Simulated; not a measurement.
# Sc in [Ar] 3d1 4s2: an all-electron calculation

Aim: the levels, the sizes of the orbitals and the parts of the energy of neutral scandium.

The numbers are computed with a radial shooting solver on a logarithmic mesh, Libxc functionals (scalar-relativistic Kohn-Sham, PBE, spin-polarised, spherical densities, finite nucleus; open shells are filled with parallel spins first), except any that are marked as measured or tabulated.

## Step 1: The system

```
element            : scandium (Z = 21)
charge             : 0
electrons          : 21
configuration      : [Ar] 3d1 4s2
nuclear rms radius : 3.5459 fm
```

Outer shells as boxes (Hund's rule):

Sc
```
[Ar] core
3d [↑ ][  ][  ][  ][  ]
4s [↑↓]
```

## Step 2: The run

The run's settings:

```text
Z 21
configuration [Ar] 3d1 4s2 4p0 5s0
relativity scalar-relativistic
functional pbe,pbe
spin polarised
nucleus finite rms 3.5459 fm
c 137.035999084
```

Run with:

```bash
$ python run_ks.py task.json out
```

All runs below come from this command, one after another.

**Question.** What will this run give?

**Answer**, as computed:

```
                        quantity                     value
                    total energy        -764.06114 hartree
exchange-correlation share of it                    5.09 %
                            −T/E                    1.0076
          highest occupied level          3d up, -3.512 eV
    most extended occupied level  4s down, <r> = 3.77 bohr
 radius at density 0.001 e/bohr³                 4.96 bohr
    maxima of the radial density                         3
         ionisation energy, NIST           6.561 (exp.) eV
```

What this shows: The radial density shows 3 maxima for 4 occupied principal shells; where shells overlap, one shows as a shoulder or not at all. Relativity lifts −T/E to 1.008. The top level binds by 3.512 eV, 54 % of the NIST ionisation energy of 6.561 eV; the potential of a semilocal functional falls off too fast, so its top eigenvalue is too shallow. Open shells are spherical and high-spin; term and fine-structure splittings are not resolved.

**Sources of the measured values.**

From NIST: ionisation energy of Sc 6.56149 eV.

The run behind this took 0.18 s of wall time on one thread of Intel Xeon Platinum 8488C. The host was shared with other jobs.
